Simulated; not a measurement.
# Ti3GeC2: one candidate structure, part 2 of 2

Where does Ti3GeC2 go from the start given, LaAl3Pd2 type (P6/mmm, No. 191)?

DFT PBEsol, scalar-relativistic, plane waves, PAW. Earlier steps stand in the parts before.

### Step 3. Relaxing cell and atoms (candidate A)

input.yaml

```yaml
crystal:
  lattice:
    - [4.808034293, 0.0, 0.0]
    - [-2.4040171465, 4.16387984, 0.0]
    - [0.0, 0.0, 3.689438356]
  atoms:
    - { symbol: Ti, position: [0.5, 0.0, 0.5] }
    - { symbol: Ti, position: [0.5, 0.5, 0.5] }
    - { symbol: Ti, position: [0.0, 0.5, 0.5] }
    - { symbol: Ge, position: [0.0, 0.0, 0.0] }
    - { symbol: C, position: [0.3333333333, 0.6666666667, 0.0] }
    - { symbol: C, position: [0.6666666667, 0.3333333333, 0.0] }
basis:
  ecutwfc: 420
kpoints:
  mp_grid: { grid: [12, 12, 10] }
hamiltonian:
  xc: pbesol
scf:
  occupations: { method: gaussian, width: 0.1 }
output:
  forces: true
  stress: true
  eigenvalues: true
relax:
  adjacent_minimum: "off"
  f_tol: 0.01
  max_steps: 80
  cell: { stress_tol: 0.05 }
```

Started as:

```sh
> dft run input.yaml --threads 1 --pin off --max-ram 2560MiB --backend cpu --events-out ev --progress --plain --runs-dir out
```

What it wrote:

```text
Warning: RAYON_NUM_THREADS=1 ignored (pool sized by the plan → 1); use --threads N
Engine: dft, aarch64-unknown-linux-gnu
Pseudopotentials: kind: paw
Pseudopotential: Ti, paw, valence charge 12, recommended cutoff 420 eV (normal), Ti.paw
Pseudopotential: Ge, paw, valence charge 14, recommended cutoff 420 eV (normal), Ge.paw
Pseudopotential: C, paw, valence charge 4, recommended cutoff 420 eV (normal), C.paw
Functional definition: PBEsol
  exchange = pbesol_x
  correlation = pbesol_c
Crystal: 6 atoms, lattice volume = 73.863 Å³
Basis set: ecut = 420 eV, 1429 PW (Γ), exchange–correlation on 72×72×50 points (8 copies of the dense FFT grid, shifted against one another)
Bands: 35, of which v1, the nominal top of the filled ones, is band 29 counted from 1 (28 counted from 0)
Symmetry: 24 space group operations
Space group: P6/mmm (ITA 191), of the structure as read, at distance tolerance 4.2e-5 Å
k-points: 114 of 1440
Non-local potential: Ti, projectors of the file, l = 0: 3, l = 1: 2, l = 2: 3, l = 3: 1
Non-local potential: Ge, projectors of the file, l = 0: 2, l = 1: 2, l = 2: 3, l = 3: 1
Non-local potential: C, projectors of the file, l = 0: 2, l = 1: 2, l = 2: 1
PAW form: soft (Blöchl's): semilocal exchange-correlation on the pseudo side does not see the compensation charge
PAW frozen core: Ti, regenerated for the run's functional, and the local potential with it (the file was generated under x = pbe(κ = 0.804, μ = 0.2195149727645171), c = pbe(β = 0.06672455060314922))
PAW frozen core: Ge, regenerated for the run's functional, and the local potential with it (the file was generated under x = pbe(κ = 0.804, μ = 0.2195149727645171), c = pbe(β = 0.06672455060314922))
PAW frozen core: C, regenerated for the run's functional, and the local potential with it (the file was generated under x = pbe(κ = 0.804, μ = 0.2195149727645171), c = pbe(β = 0.06672455060314922))
PAW one-centre angular grid: Ti, 590 points (default); XC on 64 Gauss nodes
PAW one-centre angular grid: Ge, 590 points (default); XC on 64 Gauss nodes
PAW one-centre angular grid: C, 110 points (default); XC on 64 Gauss nodes
Initial density: superposition of atomic densities (neutral atoms: chi_scale 0, normalization atom), corrected by the library's trained network
Initial wavefunctions: pseudopotential atomic-orbital guess
Functional: x = pbesol(κ = 0.804, μ = 0.12345679012345678), c = pbesol(β = 0.046)
SCF iter   1: F=—  HF=-12165.876575 eV  |F-HF|=—  |Δ(HF+E_count)|=         —  Δρ=1.31e-2  dr2=1.02e-1  ethr=1.77e-3  ⟨swp⟩=4.7  Hψ=15915  notcnv=0
preconditioner: auto → Kerker (q_TF=auto, 2.621 Å⁻¹)  [metal: Δε(μ)=0.008 eV  Ē_g=11.781 eV  σ=0.100 eV  W_gap=0.04  n_scr=26 (ndim 8)  ℏωp=25.2 eV  f_vac=0.000  D(μ)=4.62/eV (n_scr^D=44)]
SCF iter   2: F=—  HF=-12165.855764 eV  |F-HF|=—  |Δ(HF+E_count)|=   2.08e-2  Δρ=7.05e-3  dr2=3.18e-2  ethr=1.76e-4  ⟨swp⟩=2.0  Hψ=5400  notcnv=0  defer=105
SCF iter   3: F=—  HF=-12165.846929 eV  |F-HF|=—  |Δ(HF+E_count)|=   8.84e-3  Δρ=1.20e-3  dr2=1.89e-3  ethr=5.48e-5  ⟨swp⟩=2.0  Hψ=5041  notcnv=0  defer=105
SCF iter   4: F=—  HF=-12165.846421 eV  |F-HF|=—  |Δ(HF+E_count)|=   5.08e-4  Δρ=3.89e-4  dr2=1.71e-4  ethr=3.27e-6  ⟨swp⟩=2.0  Hψ=5632  notcnv=0  defer=105
SCF iter   5: F=—  HF=-12165.846380 eV  |F-HF|=—  |Δ(HF+E_count)|=   4.12e-5  Δρ=1.83e-4  dr2=2.17e-5  ethr=2.95e-7  ⟨swp⟩=2.0  Hψ=5815  notcnv=0  defer=105
SCF iter   6: F=—  HF=-12165.846358 eV  |F-HF|=—  |Δ(HF+E_count)|=   2.16e-5  Δρ=6.27e-5  dr2=2.57e-6  ethr=3.74e-8  ⟨swp⟩=2.0  Hψ=5754  notcnv=0  defer=105
SCF iter   7: F=—  HF=-12165.846358 eV  |F-HF|=—  |Δ(HF+E_count)|=   1.50e-7  Δρ=1.47e-5  dr2=1.41e-7  ethr=4.43e-9  ⟨swp⟩=2.0  Hψ=5545  notcnv=0  defer=105
SCF iter   8: F=-12165.846358 eV  HF=-12165.846358 eV  |F-HF|=2.82e-9  |Δ(HF+E_count)|=   1.31e-9  Δρ=3.22e-6  dr2=7.49e-9  ethr=1.72e-10  ⟨swp⟩=8.3  Hψ=13535  notcnv=0
SCF 1 converged in 8 iterations: F = -12165.846358 eV  dr2 = 7.49e-9
relax step   1: F+E_penalty+E_count = -12165.84635794 eV  Δ(F+E_penalty+E_count) = +0.000e0 eV  max|allowed force component| = 1.110e-16 eV/Å  Δτ_max = 0.0000 Å  P = +1.145 GPa  Ω = 73.863 Å³  (8 SCF iters, dr2 threshold 1.00e-7 eV, accepted)
Crystal: 6 atoms, lattice volume = 73.893 Å³
Basis set: ecut = 420 eV, 1469 PW (Γ), exchange–correlation on 72×72×50 points (8 copies of the dense FFT grid, shifted against one another)
Initial density: handed on by an earlier stage of this run
Initial wavefunctions: those handed on with the density
iter 1 solved again at ethr=1.32e-3 eV; its pass at ethr=3.10e-3 eV (dr2=7.65e-1 eV) is discarded
SCF iter   1: F=—  HF=-12167.388210 eV  |F-HF|=—  |Δ(HF+E_count)|=         —  Δρ=2.52e-2  dr2=7.80e-1  ethr=1.32e-3  ⟨swp⟩=1.1  Hψ=21640  notcnv=0
preconditioner: auto → Kerker (q_TF=auto, 2.620 Å⁻¹)  [metal: Δε(μ)=0.010 eV  Ē_g=11.846 eV  σ=0.100 eV  W_gap=0.06  n_scr=26 (ndim 8)  ℏωp=25.2 eV  f_vac=0.000  D(μ)=3.58/eV (n_scr^D=32)]
SCF iter   2: F=—  HF=-12167.283496 eV  |F-HF|=—  |Δ(HF+E_count)|=   1.05e-1  Δρ=9.55e-3  dr2=1.21e-1  ethr=1.32e-3  ⟨swp⟩=2.3  Hψ=5388  notcnv=0  defer=1
SCF iter   3: F=—  HF=-12167.262319 eV  |F-HF|=—  |Δ(HF+E_count)|=   2.12e-2  Δρ=1.97e-3  dr2=3.30e-3  ethr=2.09e-4  ⟨swp⟩=2.0  Hψ=5411  notcnv=0  defer=2
SCF iter   4: F=—  HF=-12167.261647 eV  |F-HF|=—  |Δ(HF+E_count)|=   6.73e-4  Δρ=4.25e-4  dr2=1.08e-4  ethr=5.69e-6  ⟨swp⟩=2.2  Hψ=6170  notcnv=0  defer=6
SCF iter   5: F=—  HF=-12167.261637 eV  |F-HF|=—  |Δ(HF+E_count)|=   9.97e-6  Δρ=1.79e-4  dr2=1.78e-5  ethr=1.87e-7  ⟨swp⟩=2.0  Hψ=5770  notcnv=0  defer=6
SCF iter   6: F=—  HF=-12167.261626 eV  |F-HF|=—  |Δ(HF+E_count)|=   1.06e-5  Δρ=5.97e-5  dr2=2.92e-6  ethr=3.07e-8  ⟨swp⟩=2.0  Hψ=5724  notcnv=0  defer=6
SCF iter   7: F=-12167.261626 eV  HF=-12167.261626 eV  |F-HF|=3.76e-8  |Δ(HF+E_count)|=   3.53e-7  Δρ=1.19e-5  dr2=1.10e-7  ethr=1.03e-9  ⟨swp⟩=7.4  Hψ=16282  notcnv=0
the search or the solves at the SCF's close seem to have found levels that the self-consistency loop had missed (the run counts 1). By its estimate they hold under 1e-12 electrons; where the run keeps them, the occupations were computed again with them
SCF 2 converged in 7 iterations: F = -12167.261626 eV  dr2 = 1.10e-7
relax step   2: F+E_penalty+E_count = -12167.26162557 eV  Δ(F+E_penalty+E_count) = -1.415e0 eV  max|allowed force component| = 2.220e-16 eV/Å  Δτ_max = 0.0000 Å  P = +1.728 GPa  Ω = 73.893 Å³  energy of the carried Pulay correction = -2.609e-5 eV  (7 SCF iters, dr2 threshold 6.00e-7 eV, accepted)
Crystal: 6 atoms, lattice volume = 74.055 Å³
Basis set: ecut = 420 eV, 1457 PW (Γ), exchange–correlation on 72×72×50 points (8 copies of the dense FFT grid, shifted against one another)
iter 1 solved again at ethr=8.96e-4 eV; its pass at ethr=3.10e-3 eV (dr2=5.20e-1 eV) is discarded
SCF iter   1: F=—  HF=-12168.731745 eV  |F-HF|=—  |Δ(HF+E_count)|=         —  Δρ=2.16e-2  dr2=5.35e-1  ethr=8.96e-4  ⟨swp⟩=1.1  Hψ=22059  notcnv=0
preconditioner: auto → Kerker (q_TF=auto, 2.619 Å⁻¹)  [metal: Δε(μ)=0.010 eV  Ē_g=11.869 eV  σ=0.100 eV  W_gap=0.05  n_scr=26 (ndim 8)  ℏωp=25.2 eV  f_vac=0.000  D(μ)=3.55/eV (n_scr^D=32)]
SCF iter   2: F=—  HF=-12168.655792 eV  |F-HF|=—  |Δ(HF+E_count)|=   7.60e-2  Δρ=8.25e-3  dr2=8.05e-2  ethr=8.96e-4  ⟨swp⟩=2.2  Hψ=5524  notcnv=0  defer=2
SCF iter   3: F=—  HF=-12168.640914 eV  |F-HF|=—  |Δ(HF+E_count)|=   1.49e-2  Δρ=1.95e-3  dr2=2.82e-3  ethr=1.39e-4  ⟨swp⟩=2.0  Hψ=5166  notcnv=0  defer=2
SCF iter   4: F=—  HF=-12168.640313 eV  |F-HF|=—  |Δ(HF+E_count)|=   6.01e-4  Δρ=4.48e-4  dr2=1.41e-4  ethr=4.86e-6  ⟨swp⟩=2.0  Hψ=6231  notcnv=0  defer=8
SCF iter   5: F=—  HF=-12168.640216 eV  |F-HF|=—  |Δ(HF+E_count)|=   9.69e-5  Δρ=1.77e-4  dr2=2.08e-5  ethr=2.44e-7  ⟨swp⟩=2.0  Hψ=5731  notcnv=0  defer=8
SCF iter   6: F=—  HF=-12168.640208 eV  |F-HF|=—  |Δ(HF+E_count)|=   8.29e-6  Δρ=5.80e-5  dr2=3.03e-6  ethr=3.59e-8  ⟨swp⟩=2.0  Hψ=5903  notcnv=0  defer=8
SCF iter   7: F=-12168.640207 eV  HF=-12168.640207 eV  |F-HF|=6.26e-8  |Δ(HF+E_count)|=   3.92e-7  Δρ=1.21e-5  dr2=1.35e-7  ethr=1.03e-9  ⟨swp⟩=7.2  Hψ=17849  notcnv=0
the search or the solves at the SCF's close seem to have found levels that the self-consistency loop had missed (the run counts 2). By its estimate they hold under 1e-12 electrons; where the run keeps them, the occupations were computed again with them
SCF 3 converged in 7 iterations: F = -12168.640207 eV  dr2 = 1.35e-7
relax step   3: F+E_penalty+E_count = -12168.64020718 eV  Δ(F+E_penalty+E_count) = -1.379e0 eV  max|allowed force component| = 1.342e-16 eV/Å  Δτ_max = 0.0000 Å  P = +2.097 GPa  Ω = 74.055 Å³  energy of the carried Pulay correction = -1.821e-4 eV  (7 SCF iters, dr2 threshold 6.00e-7 eV, accepted)
[... from here on, the SCF cycles and remarks between the steps are left out ...]
relax step   4: F+E_penalty+E_count = -12169.69461571 eV  Δ(F+E_penalty+E_count) = -1.054e0 eV  max|allowed force component| = 1.619e-17 eV/Å  Δτ_max = 0.0000 Å  P = +4.534 GPa  Ω = 73.392 Å³  energy of the carried Pulay correction = +4.718e-4 eV  (7 SCF iters, dr2 threshold 6.00e-7 eV, accepted)
relax step   5: F+E_penalty+E_count = -12170.39559220 eV  Δ(F+E_penalty+E_count) = -7.010e-1 eV  max|allowed force component| = 2.949e-17 eV/Å  Δτ_max = 0.0000 Å  P = +1.898 GPa  Ω = 74.823 Å³  energy of the carried Pulay correction = -9.216e-4 eV  (7 SCF iters, dr2 threshold 6.00e-7 eV, accepted)
relax step   6: F+E_penalty+E_count = -12170.44773003 eV  Δ(F+E_penalty+E_count) = -5.214e-2 eV  max|allowed force component| = 4.626e-18 eV/Å  Δτ_max = 0.0000 Å  P = +0.058 GPa  Ω = 75.777 Å³  energy of the carried Pulay correction = -1.838e-3 eV  (7 SCF iters, dr2 threshold 6.00e-7 eV, accepted)
relax step   7: F+E_penalty+E_count = -12170.44809953 eV  Δ(F+E_penalty+E_count) = -3.695e-4 eV  max|allowed force component| = 5.108e-18 eV/Å  Δτ_max = 0.0000 Å  P = -0.453 GPa  Ω = 75.936 Å³  energy of the carried Pulay correction = -1.989e-3 eV  (6 SCF iters, dr2 threshold 6.00e-7 eV, accepted)
relax step   8: F+E_penalty+E_count = -12170.44853139 eV  Δ(F+E_penalty+E_count) = -4.319e-4 eV  max|allowed force component| = 1.070e-17 eV/Å  Δτ_max = 0.0000 Å  P = +0.005 GPa  Ω = 75.767 Å³  energy of the carried Pulay correction = -1.828e-3 eV  (6 SCF iters, dr2 threshold 6.00e-7 eV, accepted)
relax step   9: F+E_penalty+E_count = -12170.53641178 eV  Δ(F+E_penalty+E_count) = -8.788e-2 eV  max|allowed force component| = 1.012e-17 eV/Å  Δτ_max = 0.0000 Å  P = +1.706 GPa  Ω = 75.767 Å³  stress off target by 2.54e0 GPa  SCF on the basis re-selected at this cell (its energy is not comparable with the rows above)  (8 SCF iters)
relax step  10: F+E_penalty+E_count = -12170.54422597 eV  Δ(F+E_penalty+E_count) = -7.814e-3 eV  max|allowed force component| = 4.626e-18 eV/Å  Δτ_max = 0.0000 Å  P = +0.228 GPa  Ω = 76.505 Å³  energy of the carried Pulay correction = -6.623e-4 eV  (6 SCF iters, dr2 threshold 6.00e-7 eV, accepted)
relax step  11: F+E_penalty+E_count = -12170.54426286 eV  Δ(F+E_penalty+E_count) = -3.688e-5 eV  max|allowed force component| = 1.735e-18 eV/Å  Δτ_max = 0.0000 Å  P = +0.005 GPa  Ω = 76.616 Å³  energy of the carried Pulay correction = -7.622e-4 eV  (6 SCF iters, dr2 threshold 2.62e-7 eV, accepted)
iter 1 solved again at ethr=7.54e-8 eV; its pass at ethr=3.10e-3 eV (dr2=4.37e-5 eV) is discarded
SCF iter   1: F=—  HF=-12170.545067 eV  |F-HF|=—  |Δ(HF+E_count)|=         —  Δρ=3.96e-4  dr2=2.67e-6  ethr=7.54e-8  ⟨swp⟩=3.0  Hψ=24551  notcnv=0
preconditioner: auto → Kerker (q_TF=auto, 2.605 Å⁻¹)  [metal: Δε(μ)=0.011 eV  Ē_g=11.661 eV  σ=0.100 eV  W_gap=0.06  n_scr=26 (ndim 8)  ℏωp=24.7 eV  f_vac=0.000  D(μ)=4.12/eV (n_scr^D=32)]
SCF iter   2: F=—  HF=-12170.545097 eV  |F-HF|=—  |Δ(HF+E_count)|=   2.95e-5  Δρ=2.01e-4  dr2=6.78e-7  ethr=4.60e-9  ⟨swp⟩=1.4  Hψ=4068  notcnv=0
SCF iter   3: F=—  HF=-12170.545111 eV  |F-HF|=—  |Δ(HF+E_count)|=   1.40e-5  Δρ=3.11e-6  dr2=9.12e-10  ethr=1.17e-9  ⟨swp⟩=1.1  Hψ=4010  notcnv=0
SCF iter   4: F=—  HF=-12170.545111 eV  |F-HF|=—  |Δ(HF+E_count)|=  6.64e-10  Δρ=7.80e-7  dr2=3.56e-10  ethr=1.57e-12  ⟨swp⟩=2.2  Hψ=5977  notcnv=0
SCF iter   5: F=—  HF=-12170.545111 eV  |F-HF|=—  |Δ(HF+E_count)|=  4.00e-11  Δρ=3.10e-7  dr2=7.16e-11  ethr=1.00e-12  ⟨swp⟩=2.0  Hψ=5061  notcnv=0
SCF iter   6: F=-12170.545111 eV  HF=-12170.545111 eV  |F-HF|=3.64e-12  |Δ(HF+E_count)|=    0.00e0  Δρ=5.00e-8  dr2=4.86e-12  ethr=1.00e-12  ⟨swp⟩=4.1  Hψ=11896  notcnv=0
SCF 12 converged in 6 iterations: F = -12170.545111 eV  dr2 = 4.86e-12
relax step  12: F+E_penalty+E_count = -12170.54511092 eV  Δ(F+E_penalty+E_count) = -8.481e-4 eV  max|allowed force component| = 4.626e-18 eV/Å  Δτ_max = 0.0000 Å  P = +0.019 GPa  Ω = 76.616 Å³  stress off target by 2.53e-2 GPa  SCF on the basis re-selected at this cell (its energy is not comparable with the rows above)  (6 SCF iters)
basis re-selected at this cell: Δ(F+E_penalty+E_count) = -8.481e-4 eV, ΔP = +0.014 GPa vs the last step (what re-selecting the basis moved, of the pressure what is left beyond the Pulay correction that the steps carried, after the strain that the cell walked since its last selection, with what the two solves' SCF thresholds leave and, on support functions, any second-order correction that the steps lacked; it is no measure of the basis error at this ecutwfc). This SCF's stress stands 2.53e-2 GPa from its target on what of the cell is left free (relax.cell.stress_tol is 5.00e-2 GPa) and its largest allowed force component is 4.63e-18 eV/Å (relax.f_tol is 1.00e-2 eV/Å): within both
SCF converged after 6 iterations
Free energy (F): -12170.545111 eV
Harris-Foulkes:  -12170.545111 eV  (|F-HF|=3.64e-12)
Internal energy: -12170.524491 eV  (E = F + TS)
E sigma→0 (E₀):  -12170.534801 eV
Entropy (-TS):   -0.020619 eV (-3.437 meV/atom)
Fermi energy:    13.702032 eV
--- Per-component energies (eV) ---
  E_band       = -485.826738
  E_kinetic    = 1111.018089
  E_local      = -4560.907083  (includes V_loc(G=0)·N_el)
  E_nonlocal   = 496.476061
  E_hartree    = 1926.194577
  E_xc         = -464.713100
  E_vxc        = -553.501989  (∫ρ·V_xc dr)
  E_paw        = -5233.176754  (= ΣΔE_a)
  E_vpaw       = -831.301619  (= ΣTr[D̂ρ^β])
  E_aug_tail   = 0.000640  (compensation charges beyond the density's cutoff)
  E_ewald      = -5446.795211
  E_core_change = 1.378290  (= ΣΔE_core)
  E_smearing   = -0.020619  (= −TS)
  E_closure    = -0.000000  (closes the sum)
  Σ components = -12170.545111   (vs F -12170.545111, Δ=0.00e0)
--- Forces (eV/Å), atoms counted from 1 ---
  atom   1  Ti     0.00000000     0.00000000     0.00000000
  atom   2  Ti     0.00000000    -0.00000000     0.00000000
  atom   3  Ti     0.00000000     0.00000000     0.00000000
  atom   4  Ge     0.00000000     0.00000000     0.00000000
  atom   5  C      0.00000000    -0.00000000     0.00000000
  atom   6  C      0.00000000     0.00000000    -0.00000000
  max |Σ_I F_I| component: 8.94e-30 eV/Å
--- Stress (GPa, compression-positive) ---
        0.025253      -0.000000      -0.000000
       -0.000000       0.025253       0.000000
       -0.000000       0.000000       0.007028
  P = ⅓ Tr σ = 0.0192 GPa (0.192 kbar)
--- Band table (eV; the first three rows and the last of 114) ---
  k-point 0: bands = ["-42.8086", "-42.6851", "-42.6851", "-19.6617", "-19.4177", "-19.4177", "-19.0414", "-18.9547", "-18.8417", "-18.8417", "-18.7944", "-18.7944", "-10.8736", "-10.8191", "-10.8191", "-10.7939", "-10.7939", "1.4189", "4.4516", "4.6016", "8.7608", "8.7608", "10.1421", "10.1421", "10.4294", "11.9989", "12.9035", "12.9035", "14.4358", "15.1235", "15.1235", "15.2651", "15.2651", "15.2868", "15.5260"]
  k-point 1: bands = ["-42.8041", "-42.6809", "-42.6809", "-19.6527", "-19.4124", "-19.4124", "-19.0383", "-18.9994", "-18.8800", "-18.8800", "-18.7901", "-18.7901", "-10.8626", "-10.8186", "-10.8186", "-10.7978", "-10.7978", "1.5960", "4.4587", "4.6160", "8.9705", "8.9705", "10.0667", "10.0667", "10.5424", "11.5844", "12.9921", "12.9921", "14.4630", "14.4630", "14.5836", "15.2088", "15.5803", "15.5803", "15.6046"]
  k-point 2: bands = ["-42.7922", "-42.6700", "-42.6700", "-19.6289", "-19.3984", "-19.3984", "-19.1150", "-19.0302", "-18.9791", "-18.9791", "-18.7790", "-18.7790", "-10.8337", "-10.8172", "-10.8172", "-10.8080", "-10.8080", "2.1040", "4.1093", "5.1065", "9.5623", "9.5623", "9.8386", "9.8386", "10.5397", "10.8156", "13.2086", "13.2086", "13.9473", "13.9473", "14.1993", "15.3203", "15.6786", "15.6786", "15.7210"]
  k-point 113: bands = ["-42.7014", "-42.7014", "-42.6413", "-19.3211", "-19.3211", "-19.2964", "-19.2745", "-19.2745", "-19.2331", "-19.0784", "-19.0784", "-18.8207", "-10.8360", "-10.8360", "-10.8140", "-10.8140", "-10.7585", "3.8723", "3.8723", "6.4208", "9.1592", "9.1592", "9.8135", "10.2124", "10.2124", "10.8741", "12.1626", "13.5275", "13.5275", "13.6579", "14.7147", "14.7147", "15.4127", "15.4127", "15.7002"]
--- Relaxed structure (10 steps of the walk, 10 accepted, 2 SCFs on fresh bases) ---
  F+E_penalty+E_count = -12170.54511092 eV   max|allowed force component| = 4.626e-18 eV/Å   (the final SCF, on the basis selected at the relaxed cell)
  cell:  # Å, volume = 76.6164 Å³
    - [5.515702935779061, -2.3633130660892625e-33, -4.505927635734391e-34]
    - [-2.7578514678895303, 4.776738862113075, -1.6939724342105072e-33]
    - [-3.4576172372255466e-34, -1.700583171778279e-33, 2.9079659714519157]
  atoms:
    - { symbol: Ti, position: [0.5, -1.0345376527302027e-34, 0.5] }
    - { symbol: Ti, position: [0.5, 0.49999999999999994, 0.5] }
    - { symbol: Ti, position: [-2.7755575615628914e-17, 0.49999999999999994, 0.5] }
    - { symbol: Ge, position: [1.3124586884481297e-34, 3.6450284828284123e-35, -1.6472184286297693e-83] }
    - { symbol: C, position: [0.33333333333333326, 0.6666666666666666, 0.0] }
    - { symbol: C, position: [0.6666666666666666, 0.33333333333333326, -4.276423536147513e-50] }
```

It took 3.6 min on 1 thread of Arm Neoverse V2, shared host; peak memory 0.53 GiB.

Relaxation path:

```csv
step,E - E(step 1) (eV/cell),largest force component (eV/Å),pressure (GPa),volume (Å³)
1,0.0000,0.0000,1.14,73.86
2,-1.4153,0.0000,1.73,73.89
3,-2.7938,0.0000,2.10,74.06
4,-3.8483,0.0000,4.53,73.39
5,-4.5492,0.0000,1.90,74.82
6,-4.6014,0.0000,0.06,75.78
7,-4.6017,0.0000,-0.45,75.94
8,-4.6022,0.0000,0.00,75.77
9,-4.6901,0.0000,1.71,75.77
10,-4.6979,0.0000,0.23,76.50
11,-4.6979,0.0000,0.00,76.62
12,-4.6988,0.0000,0.02,76.62
```

Step 1 is the start. Steps 9, 12 each repeat the geometry before them on a plane-wave basis chosen anew, so the energy can jump there without any move.

|  | before | after | change |
| --- | --- | --- | --- |
| a (Å) | 4.808 | 5.516 | +14.7 % |
| b (Å) | 4.808 | 5.516 | +14.7 % |
| c (Å) | 3.689 | 2.908 | -21.2 % |
| volume (Å³/atom) | 12.31 | 12.77 | +3.7 % |
| shortest distance (Å) | 2.309 | 2.156 | -6.6 % |
| space group (0.01 Å) | P6/mmm | P6/mmm | same |

Forces and stress were held to the start's 24 operations: a distortion of lower symmetry was not tested.

### Step 4. Relaxing again on a mesh for the new cell (candidate A)

Changes to input.yaml since step 3:

```diff
@@ -2,5 +2,5 @@
   lattice:
-    - [4.808034293, 0.0, 0.0]
-    - [-2.4040171465, 4.16387984, 0.0]
-    - [0.0, 0.0, 3.689438356]
+    - [5.5157029358, 0.0, 0.0]
+    - [-2.7578514679, 4.7767388621, 0.0]
+    - [0.0, 0.0, 2.9079659715]
   atoms:
@@ -15,3 +15,3 @@
 kpoints:
-  mp_grid: { grid: [12, 12, 10] }
+  mp_grid: { grid: [12, 12, 14] }
 hamiltonian:
```

Started as:

```sh
> dft run input.yaml --threads 1 --pin off --max-ram 2560MiB --backend cpu --events-out ev --progress --plain --runs-dir out
```

What it wrote, cut to the lines that bear on the results:

```text
Warning: RAYON_NUM_THREADS=1 ignored (pool sized by the plan → 1); use --threads N
[...]
[... 5 set-up lines as earlier in the session ...]
[...]
Crystal: 6 atoms, lattice volume = 76.616 Å³
[...]
  cell:  # Å, volume = 76.6164 Å³
    - [5.515702935781982, 0.0, 0.0]
    - [-2.757851467890991, 4.776738862115605, 0.0]
    - [0.0, 0.0, 2.9079659715]
  atoms:
    - { symbol: Ti, position: [0.5, 0.0, 0.5] }
    - { symbol: Ti, position: [0.5, 0.5, 0.5] }
    - { symbol: Ti, position: [0.0, 0.5, 0.5] }
    - { symbol: Ge, position: [0.0, 0.0, 0.0] }
    - { symbol: C, position: [0.3333333333333333, 0.6666666666666667, 0.0] }
    - { symbol: C, position: [0.6666666666666667, 0.3333333333333333, 0.0] }
```

It took 48 s on 1 thread of Arm Neoverse V2, shared host; peak memory 0.59 GiB.

The steps of the relaxation:

```
step  E - E(step 1) (eV/cell)  largest force component (eV/Å)  pressure (GPa)  volume (Å³)
   1                   0.0000                          0.0000            0.02        76.62
   2                   0.0000                          0.0000            0.02        76.62
```

Step 1 is the start. Step 2 repeats the geometry before it on a plane-wave basis chosen anew for that cell, so its energy need not be comparable with the rows above.

|  | before | after | change |
| --- | --- | --- | --- |
| a (Å) | 5.516 | 5.516 | 0.0 % |
| b (Å) | 5.516 | 5.516 | 0.0 % |
| c (Å) | 2.908 | 2.908 | 0.0 % |
| volume (Å³/atom) | 12.77 | 12.77 | 0.0 % |
| shortest distance (Å) | 2.156 | 2.156 | 0.0 % |
| space group (0.01 Å) | P6/mmm | P6/mmm | same |

The run keeps the 24 symmetry operations of the start, so it could not have lowered the symmetry.

### Step 5. What came out

What follows sums up all 2 parts.

Formation energies count from the elements, computed with the same settings in runs not shown here.

Rows marked E are candidates relaxed earlier by the same steps.

| candidate | start | space group at the end | atoms | volume (Å³/atom) | energy above the lowest (meV/atom) | gap on the mesh (eV) | formation energy (eV/atom) |
| --- | --- | --- | --- | --- | --- | --- | --- |
| E1 | structure listed in a database for this formula (P6_3/mmc, No. 194) | P6_3/mmc | 12 | 12.00 | 0.0 | 0.00 | -0.940 |
| E2 | ZrCo3B2 type (P6/mmm, No. 191) | P6/mmm | 6 | 12.77 | 613.6 | 0.00 | -0.326 |
| A | LaAl3Pd2 type (P6/mmm, No. 191) | P6/mmm | 6 | 12.77 | 613.6 | 0.00 | -0.326 |

The lowest is E1, in P6_3/mmc; E2 follows 614 meV/atom higher. The ranking holds among these candidates alone. With -0.94 eV/atom the lowest lies under the elements, which doesn't yet make it stable against other compounds of them.
